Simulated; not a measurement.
# C2H3BClNO: reading failed and doubtful runs

4 inputs were typed for C2H3BClNO. Each is run as it stands; the log then has to tell whether the result can be used.

Computed with an electronic-structure code, Gaussian basis. Level: the settings change from run to run.

### Step 1. The relaxed structure

The geometry comes from an earlier relaxation with PBE0-D4 in a triple-zeta def2 set; it is a stationary point, not always the lowest conformer.

SMILES `CB(Cl)N=C=O`, 9 atoms, charge 0, spin multiplicity 1.

Atoms are counted from 1 here; the program's logs count them from 0.

Bond lengths: C1–B2 1.554 Å, C1–H7 1.096 Å, C1–H8 1.090 Å, C1–H9 1.093 Å, B2–Cl3 1.770 Å, B2–N4 1.416 Å, N4–C5 1.201 Å, C5–O6 1.159 Å. Angles: B2–C1–H7 109.3°, B2–C1–H8 112.8°, B2–C1–H9 111.1°, H7–C1–H8 108.3°, H7–C1–H9 105.7°, H8–C1–H9 109.4°, C1–B2–Cl3 119.6°, C1–B2–N4 122.4°, Cl3–B2–N4 118.0°, B2–N4–C5 149.0°, N4–C5–O6 175.4°.

Geometry (Å):

```tsv
atom	x (Å)	y (Å)	z (Å)
C1	0.3401	-1.4480	-0.1532
B2	0.3725	0.1049	-0.1898
Cl3	1.7315	0.9324	-0.9651
N4	-0.6603	0.8995	0.3639
C5	-1.1124	1.9892	0.5895
O6	-1.6203	2.9984	0.8482
H7	0.2218	-1.8312	-1.1734
H8	-0.4745	-1.8393	0.4565
H9	1.2902	-1.8522	0.2064
```

### Step 2. Input 1

Contents of in.yaml:

```yaml
crystal:
  periodic: [false, false, false]
  atoms:
    - {symbol: C, position_ang: [0.340125, -1.447990, -0.153245]}
    - {symbol: B, position_ang: [0.372467, 0.104922, -0.189830]}
    - {symbol: Cl, position_ang: [1.731502, 0.932388, -0.965096]}
    - {symbol: N, position_ang: [-0.660342, 0.899520, 0.363913]}
    - {symbol: C, position_ang: [-1.112362, 1.989161, 0.589466]}
    - {symbol: O, position_ang: [-1.620347, 2.998397, 0.848203]}
    - {symbol: H, position_ang: [0.221822, -1.831172, -1.173383]}
    - {symbol: H, position_ang: [-0.474522, -1.839304, 0.456468]}
    - {symbol: H, position_ang: [1.290158, -1.852222, 0.206405]}
basis:
  gaussian: {orbitals: def2-mTZVPP}
total_charge: 4
hamiltonian: {xc: {name: B3LYP5}}
output: {forces: true}
```

Run with:

```sh
$ dft run in.yaml --threads 4 --pin off --events-out ev --progress --plain --max-ram 10444MiB
```

The log of the run, shortened:

```text
Functional definition: B3LYP5
  name "B3LYP5"
  cite "Stephens, Devlin, Chabalowski & Frisch, J. Phys. Chem. 98, 11623 (1994) doi:10.1021/j100096a001"
  cite "Becke, Phys. Rev. A 38, 3098 (1988) doi:10.1103/PhysRevA.38.3098"
  cite "Lee, Yang & Parr, Phys. Rev. B 37, 785 (1988) doi:10.1103/PhysRevB.37.785"
  cite "Vosko, Wilk & Nusair, Can. J. Phys. 58, 1200 (1980) doi:10.1139/p80-159"
[...]
1292 factors; their error is unknown
[...]
mean field -18776.74005330 eV, -690.0324696271 hartree, gradient 2.4e-5 eV, S^2 0.000000; 8 other end points of the search recorded, 0 dependent functions left out
[...]
reference -18776.74027917 eV, -690.0324779279 hartree; 24, 24 occupied and 123, 123 virtual orbitals, 1292 factors
Total energy: -18776.74027917 eV, -690.0324779279 hartree
Atom 0 at     0.340125    -1.447990    -0.153245 Å, force     2.436435    -2.832408    -1.574358 eV/Å
Atom 1 at     0.372467     0.104922    -0.189830 Å, force    -3.004299     2.589142    -0.097733 eV/Å
Atom 2 at     1.731502     0.932388    -0.965096 Å, force     1.020102    -0.763142    -0.190667 eV/Å
Atom 3 at    -0.660342     0.899520     0.363913 Å, force     3.516401    -1.669496    -1.983593 eV/Å
Atom 4 at    -1.112362     1.989161     0.589466 Å, force    -3.487663     2.869740     2.039005 eV/Å
Atom 5 at    -1.620347     2.998397     0.848203 Å, force    -0.319186     0.936017     0.126251 eV/Å
Atom 6 at     0.221822    -1.831172    -1.173383 Å, force     0.675834     0.549340    -2.683410 eV/Å
Atom 7 at    -0.474522    -1.839304     0.456468 Å, force    -1.857801     0.205272     3.533654 eV/Å
Atom 8 at     1.290158    -1.852222     0.206405 Å, force     1.020177    -1.884466     0.830851 eV/Å
Dipole moment:    -0.118944    -1.279125     0.054415 e Å
```

Wall time 7.5 s (4 threads of Arm Neoverse V1, shared host); peak memory 0.36 GiB.

What is wrong: It ended without an error, which proves nothing about the input. The charge is far from anything that the molecule holds. It asks for charge +4; the species has 0. Its energy belongs to another ion. Fix: type the charge that the molecule really has.

### Step 3. Input 2

Contents of in.yaml:

```yaml
crystal:
  periodic: [false, false, false]
  atoms:
    - {symbol: C, position_ang: [0.340125, -1.447990, -0.153245]}
    - {symbol: B, position_ang: [0.372467, 0.104922, -0.189830]}
    - {symbol: Cl, position_ang: [1.731502, 0.932388, -0.965096]}
    - {symbol: N, position_ang: [-0.660342, 0.899520, 0.363913]}
    - {symbol: C, position_ang: [-1.112362, 1.989161, 0.589466]}
    - {symbol: O, position_ang: [-1.620347, 2.998397, 0.848203]}
    - {symbol: H, position_ang: [0.221822, -1.831172, -1.173383]}
    - {symbol: H, position_ang: [-0.474522, -1.839304, 0.456468]}
    - {symbol: H, position_ang: [1.290158, -1.852222, 0.206405]}
basis:
  gaussian: {orbitals: cc-pVDZ}
magnetization: {spin_polarized: true, initial_magnetization: 6}
hamiltonian: {xc: {name: wB97X}}
output: {forces: true}
```

Launched as before.

The log of the run, shortened:

```text
Functional definition: wB97X
  name "wB97X"
  cite "Chai & Head-Gordon, J. Chem. Phys. 128, 084106 (2008) doi:10.1063/1.2834918"
  cite "Becke, J. Chem. Phys. 107, 8554 (1997) doi:10.1063/1.475007"
[...]
  # The coefficients of nought are those of the uniform gas.
[...]
      + exact_x_lr(omega)
[...]
      + integral(e_c_pw_opposite_spin*poly(b97_u_opposite, 1, cos1, cos2, cos3, cos4))
984 factors; integrals over basis functions are off by at most 1.2e-3 eV
278 factors; integrals over basis functions are off by at most 6.4e-6 eV
[...]
mean field -18838.44221553 eV, -692.2999822659 hartree, gradient 2.2e-6 eV, S^2 12.019067; 6 other end points of the search recorded, 0 dependent functions left out
[...]
reference -18838.44219735 eV, -692.2999815977 hartree; 29, 23 occupied and 74, 80 virtual orbitals, 984 factors
Total energy: -18838.44219735 eV, -692.2999815977 hartree
Atom 0 at     0.340125    -1.447990    -0.153245 Å, force     1.150310    -2.230850    -0.981471 eV/Å
Atom 1 at     0.372467     0.104922    -0.189830 Å, force     0.916759    -0.133607    -0.148076 eV/Å
Atom 2 at     1.731502     0.932388    -0.965096 Å, force     1.216879     0.296389    -0.698612 eV/Å
Atom 3 at    -0.660342     0.899520     0.363913 Å, force     1.936530   -12.632785    -0.924336 eV/Å
Atom 4 at    -1.112362     1.989161     0.589466 Å, force     2.591344     1.849942    -1.382410 eV/Å
Atom 5 at    -1.620347     2.998397     0.848203 Å, force    -7.540837    12.934547     3.837858 eV/Å
Atom 6 at     0.221822    -1.831172    -1.173383 Å, force    -0.171737    -0.337916    -0.372224 eV/Å
Atom 7 at    -0.474522    -1.839304     0.456468 Å, force    -0.359790     0.531842     0.401947 eV/Å
Atom 8 at     1.290158    -1.852222     0.206405 Å, force     0.260544    -0.277562     0.267324 eV/Å
Dipole moment:     0.560116    -0.714115    -0.320612 e Å
```

Wall time 20 s (4 threads of Arm Neoverse V1, shared host); peak memory 0.42 GiB.

**Diagnosis.** It ended without an error, which proves nothing about the input. The spin is set far too high for this molecule. It asks for 6 unpaired electrons; the ground state has 0. Its energy belongs to an excited spin state, not the ground state. Cure: set initial_magnetization back to that of the ground state.

### Step 4. Input 3

Contents of in.yaml:

```yaml
crystal:
  periodic: [false, false, false]
  atoms:
    - {symbol: C, position_ang: [0.364798, -1.386394, 0.017977]}
    - {symbol: B, position_ang: [0.312350, 0.065498, -0.330550]}
    - {symbol: Cl, position_ang: [1.746514, 0.968317, -0.879822]}
    - {symbol: N, position_ang: [-0.729387, 0.990667, 0.256211]}
    - {symbol: C, position_ang: [-1.203892, 2.051830, 0.721620]}
    - {symbol: O, position_ang: [-1.622610, 2.909497, 0.972750]}
    - {symbol: H, position_ang: [0.207584, -1.969850, -1.074519]}
    - {symbol: H, position_ang: [-0.488228, -1.844335, 0.447887]}
    - {symbol: H, position_ang: [1.234142, -1.900937, 0.067912]}
basis:
  gaussian: {orbitals: def2-TZVPP}
hamiltonian: {xc: {name: revPBE0}, dispersion: d3bjatm}
accuracy: high
relax: {f_tol: 0.001, max_steps: 1}
output: {forces: true}
```

The command is unchanged.

The log of the run:

```text
Functional definition: revPBE0
  name "revPBE0"
  cite "Zhang & Yang, Phys. Rev. Lett. 80, 890 (1998) doi:10.1103/PhysRevLett.80.890"
  cite "Adamo & Barone, J. Chem. Phys. 110, 6158 (1999) doi:10.1063/1.478522"
  cite "Perdew, Burke & Ernzerhof, Phys. Rev. Lett. 77, 3865 (1996) doi:10.1103/PhysRevLett.77.3865"
  parameter a = 0.25
  parameter kappa = 1.245
  parameter beta = 0.06672455060314922
  exchange = (1 - a)*pbe_x(kappa = kappa, mu = beta*pi^2/3) + a*exact_x
  correlation = pbe_c(beta = beta)
4305 factors; integrals over basis functions are off by at most 2.3e-9 eV
mean field evaluation 1: about -18845.4920 eV, gradient 7.2e1 eV
mean field evaluation 2: about -18840.1485 eV, gradient 8.3e1 eV
mean field evaluation 4: about -18855.2578 eV, gradient 6.5e0 eV
mean field evaluation 8: about -18855.5658 eV, gradient 1.0e0 eV
mean field evaluation 16: about -18855.5679 eV, gradient 1.6e-4 eV
mean field -18855.56786802 eV, -692.9293383866 hartree, gradient 4.5e-8 eV, S^2 0.000000; 0 other end points of the search recorded, 0 dependent functions left out
the calculation of the forces begins
reference -18855.56787152 eV, -692.9293385156 hartree; 26, 26 occupied and 213, 213 virtual orbitals, 4305 factors
relax step   1: F+E_penalty+E_count = -18855.98771860 eV  Δ(F+E_penalty+E_count) = +0.000e0 eV  max|allowed force component| = 3.124e1 eV/Å  Δτ_max = 0.0000 Å  (37 SCF iters, accepted)
Error: geometry relaxation did not converge after 1 steps: max|allowed force component| = 3.12e1 eV/Å (threshold 1.0e-3). Raise `relax.max_steps` over both its present limit and 1, loosen `relax.f_tol`, or start from a geometry closer to equilibrium. Where this run's directory can be resumed (`checkpoint.write`), a resume goes on for up to `relax.max_steps` more
```

It took 27 s on 4 threads of Arm Neoverse V1, shared host; peak memory 1.8 GiB.

**Diagnosis.** It stopped unconverged. The relaxation is allowed too few steps for its threshold. The start was also shaken off the relaxed geometry, so there is far to go. To mend it, raise relax.max_steps.

### Step 5. Input 4

Contents of in.yaml:

```yaml
crystal:
  periodic: [false, false, false]
  atoms:
    - {symbol: C, position_ang: [0.340125, -1.447990, -0.153245]}
    - {symbol: B, position_ang: [0.372467, 0.104922, -0.189830]}
    - {symbol: Cl, position_ang: [1.731502, 0.932388, -0.965096]}
    - {symbol: N, position_ang: [-0.660342, 0.899520, 0.363913]}
    - {symbol: C, position_ang: [-1.112362, 1.989161, 0.589466]}
    - {symbol: O, position_ang: [-1.620347, 2.998397, 0.848203]}
    - {symbol: H, position_ang: [0.221822, -1.831172, -1.173383]}
    - {symbol: H, position_ang: [-0.474522, -1.839304, 0.456468]}
    - {symbol: H, position_ang: [1.290158, -1.852222, 0.206405]}
basis:
  gaussian: {orbitals: def2-SVP}
hamiltonian: {xc: {name: PBE}}
correlation: {method: rpa}
md: {timestep: 1 fs, n_steps: 50, ensemble: nvt_nose_hoover, temperature: 500, initial_velocities: maxwell_boltzmann, seed: 640}
```

Launched as before.

The log of the run:

```text
Error: forces are implemented only for Hartree–Fock and Kohn–Sham states of molecules, for MP2, coupled cluster and FCI on these and for active spaces without a correction or with SC-NEVPT2: ask for no forces
```

Wall time 0.05 s (4 threads of Arm Neoverse V1, shared host).

What is wrong: The program refused the input. The last message tells what the program can't do with this input.

### Step 6. How the tries ended

```tsv
input	level	ended	cause	time
1	B3LYP5/def2-mTZVPP	converged	the charge is far from anything that the molecule holds	7.5 s
2	wB97X/cc-pVDZ	converged	the spin is set far too high for this molecule	20 s
3	revPBE0/def2-TZVPP	not converged	the relaxation is allowed too few steps for its threshold	27 s
4	RPA/def2-SVP	refused	see the message	0.05 s
```

In words: 2 converged, 1 not converged, 1 refused. A refusal costs next to no computing time. The dangerous case is the input that converges on a wrong geometry, charge, spin, basis or grid: often only a look at the input shows it.
